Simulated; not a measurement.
**GeHO (quartet): correlated methods under varied settings at scale of all distances = 1.318**

What do other methods and options give for GeHO (quartet) at this geometry, and how long do they take?

Computed with an electronic-structure code, Gaussian basis. Level: the settings change from run to run.

31 further runs of the same task are left out: 2 for a known fault of the program, 23 that didn't finish, 6 set aside as unsound or not needed.

## (1) The geometry

The geometry derives from a PBE0/def2-TZVP stationary point (not a proven minimum). All distances are scaled together. No spin-orbit coupling is included. The filled d shell of Ge may be among the frozen orbitals whatever the setting's name suggests; the logs give the count.

3 atoms, charge 0, spin multiplicity 4.

Atoms are counted from 1 here; the program's logs count them from 0.

No contacts short enough for the rule that draws bonds.

## (2) CCSD(T)/def2-SVPD

in.yaml reads:

```yaml
crystal:
  periodic: [false, false, false]
  atoms:
    - {symbol: Ge, position_ang: [0.000000, -0.049478, 0.424390]}
    - {symbol: O, position_ang: [0.000000, 0.113580, -2.015170]}
    - {symbol: H, position_ang: [0.000000, 1.762880, 1.402694]}
basis:
  gaussian: {orbitals: def2-SVPD, fitting: {mean_field: def2-universal-jkfit}}
magnetization: {spin_polarized: false, initial_magnetization: 3}
hamiltonian: {xc: {name: PBE}}
correlation: {method: ccsd_t, electrons: outside_noble_gas}
```

Command:

```console
> dft run in.yaml --threads 1 --pin off --events-out ev --progress --plain --max-ram 2393MiB
```

The log of the run (excerpt; [...] marks lines left out):

```text
Functional definition: PBE
  name "PBE"
  cite "Perdew, Burke & Ernzerhof, Phys. Rev. Lett. 77, 3865 (1996) doi:10.1103/PhysRevLett.77.3865"
  parent pbe
[...]
361 factors; integrals over basis functions are off by at most 5.5e-1 eV
[...]
mean field -58555.96337865 eV, -2151.8919635080 hartree, gradient 2.2e-6 eV, S^2 3.750000; 13 other end points of the search recorded, 0 dependent functions left out
[...]
15 core orbitals not correlated: weight in the atoms' cores, before any rotation towards them, 1.000 or more for the frozen orbitals, at most 0.000 for the correlated occupied ones
reference -58510.75839407 eV, -2150.2307109656 hartree; 7, 4 occupied and 47, 50 virtual orbitals, 361 factors
second order -7.30087027 eV of doubles, -0.83891385 eV of singles
cycle   1  -7.48794957 eV  change    -1.0e0 eV  update   8.9e-2
[...]
cycle  24  -8.24875489 eV  change   -9.2e-7 eV  update   3.1e-6
perturbative correction -0.41378862 eV, -0.0152064513 hartree
WARN: these amplitudes may be one of several solutions (largest doubles amplitude 0.08, level shift 7.12 eV)
Total energy: -58519.42093758 eV, -2150.5490535680 hartree
```

Wall time 21 s (1 thread of Arm Neoverse V1, shared host).

From the report: correlation -8.6625 eV; T1 0.062; largest double amplitude 0.08. The orbitals are Kohn-Sham ones, so correlation energy and T1 don't compare with those on Hartree-Fock orbitals. The report flags that the cluster equations may have other roots.

## (3) CCSD(T) on ROHF/def2-mTZVP

in.yaml: that of step 2 with these lines changed.

```diff
@@ -7,5 +7,6 @@
 basis:
-  gaussian: {orbitals: def2-SVPD, fitting: {mean_field: def2-universal-jkfit}}
+  gaussian: {orbitals: def2-mTZVP}
 magnetization: {spin_polarized: false, initial_magnetization: 3}
-hamiltonian: {xc: {name: PBE}}
 correlation: {method: ccsd_t, electrons: outside_noble_gas}
+accuracy: high
+output: {forces: true}
```

Launched as before.

The log of the run (excerpt; [...] marks lines left out):

```text
Functional definition: HF
  name "HF"
  cite "Fock, Z. Phys. 61, 126 (1930) doi:10.1007/BF01340294"
  parent pbe
[...]
1056 factors; integrals over basis functions are off by at most 4.7e-9 eV
[...]
mean field -58522.32049989 eV, -2150.6556105173 hartree, gradient 3.6e-8 eV, S^2 3.750000; 40 other end points of the search recorded, 0 dependent functions left out
[...]
determinant -58522.32049989 eV, -2150.6556105173 hartree, with singles and doubles -58528.61639176 eV, -2150.8869802762 hartree
determinant -58522.13660726 eV, -2150.6488525880 hartree, with singles and doubles -58528.58176958 eV, -2150.8857079344 hartree
determinant -58522.03975457 eV, -2150.6452933170 hartree, with singles and doubles -58528.26785441 eV, -2150.8741717646 hartree
determinant -58521.47586720 eV, -2150.6245708385 hartree, with singles and doubles -58527.80653176 eV, -2150.8572184700 hartree
[...]
15 core orbitals not correlated: weight in the atoms' cores, before any rotation towards them, 1.000 or more for the frozen orbitals, at most 0.000 for the correlated occupied ones
reference -58521.17634310 eV, -2150.6135635309 hartree; 7, 4 occupied and 41, 44 virtual orbitals, 1056 factors
second order -6.52088163 eV of doubles, -0.28717261 eV of singles
cycle   1  -7.03995004 eV  change   -3.2e-1 eV  update   1.2e-1
[...]
cycle  42  -7.58579232 eV  change   5.2e-10 eV  update  9.5e-10
perturbative correction -0.36410236 eV, -0.0133805148 hartree
WARN: these amplitudes may be one of several solutions (largest doubles amplitude 0.10, level shift 0.49 eV)
[...]
Total energy: -58529.12623778 eV, -2150.9057167716 hartree
Atom 0 at     0.000000    -0.049478     0.424390 Å, force     0.000000     1.734154    -1.044952 eV/Å
Atom 1 at     0.000000     0.113580    -2.015170 Å, force     0.000000    -0.147004     1.872260 eV/Å
Atom 2 at     0.000000     1.762880     1.402694 Å, force    -0.000000    -1.587150    -0.827307 eV/Å
Dipole moment:    -0.000000    -0.097115     0.409170 e Å
```

It took 1.7 min on 1 thread of Arm Neoverse V1, shared host; peak memory 0.35 GiB.

From the report: correlation -7.9499 eV; T1 0.063; largest double amplitude 0.10. The report flags that the cluster equations may have other roots.

## (4) CCSDT on ROHF/6-31G

in.yaml: that of step 3 with these lines changed.

```diff
@@ -7,6 +7,6 @@
 basis:
-  gaussian: {orbitals: def2-mTZVP}
+  gaussian: {orbitals: 6-31G}
 magnetization: {spin_polarized: false, initial_magnetization: 3}
-correlation: {method: ccsd_t, electrons: outside_noble_gas}
+correlation: {method: ccsdt, electrons: valence}
 accuracy: high
-output: {forces: true}
+scf: {omitted_lower_state_checks: [cluster_reference]}
```

Launched as before.

The log of the run (excerpt; [...] marks lines left out):

```text
Functional definition: HF
  name "HF"
  cite "Fock, Z. Phys. 61, 126 (1930) doi:10.1007/BF01340294"
  parent pbe
[...]
615 factors; integrals over basis functions are off by at most 4.6e-9 eV
[...]
mean field -58512.49558221 eV, -2150.2945514521 hartree, gradient 2.2e-8 eV, S^2 3.750000; 29 other end points of the search recorded, 0 dependent functions left out
10 core orbitals not correlated: weight in the atoms' cores, before any rotation towards them, 1.000 or more for the frozen orbitals, at most 0.000 for the correlated occupied ones
reference -58512.49558221 eV, -2150.2945514521 hartree; 12, 9 occupied and 18, 21 virtual orbitals, 615 factors
second order -6.73376561 eV of doubles, -0.06096079 eV of singles
cycle   1  -6.84393120 eV  change   -4.8e-2 eV  update   8.7e-2
[...]
cycle  75  -7.65858108 eV  change   -1.4e-9 eV  update   1.7e-9
Total energy: -58520.15416329 eV, -2150.5759991157 hartree
Checks for a lower state left out: cluster_reference
```

Run time: 60 s. Hardware: 1 thread of Arm Neoverse V1, shared host; peak memory 0.35 GiB.

From the report: correlation -7.6586 eV; T1 0.094; largest double amplitude 0.14.

## (5) All runs side by side

 † marks a result that the program doubts.

```csv
level,correlated,functions,energy (eV),time
CCSD(T)/def2-SVPD (on PBE orbitals) †,outside noble gas,69,-58519.4209,21 s
CCSD(T) on ROHF/def2-mTZVP †,outside noble gas,63,-58529.1262,1.7 min
CCSDT on ROHF/6-31G,valence,40,-58520.1542,60 s
```

## (6) What came out

```
quantity                                        value
    runs                                            3
quickest  CCSD(T)/def2-SVPD (on PBE orbitals) †, 21 s
 slowest        CCSD(T) on ROHF/def2-mTZVP †, 1.7 min
```

What this shows: Total energies in different bases, with other cores or another treatment of relativity can't be set against each other. CCSD(T) on ROHF/def2-mTZVP † took 5 times as long as CCSD(T)/def2-SVPD (on PBE orbitals) †; the jobs differ in more than the method.
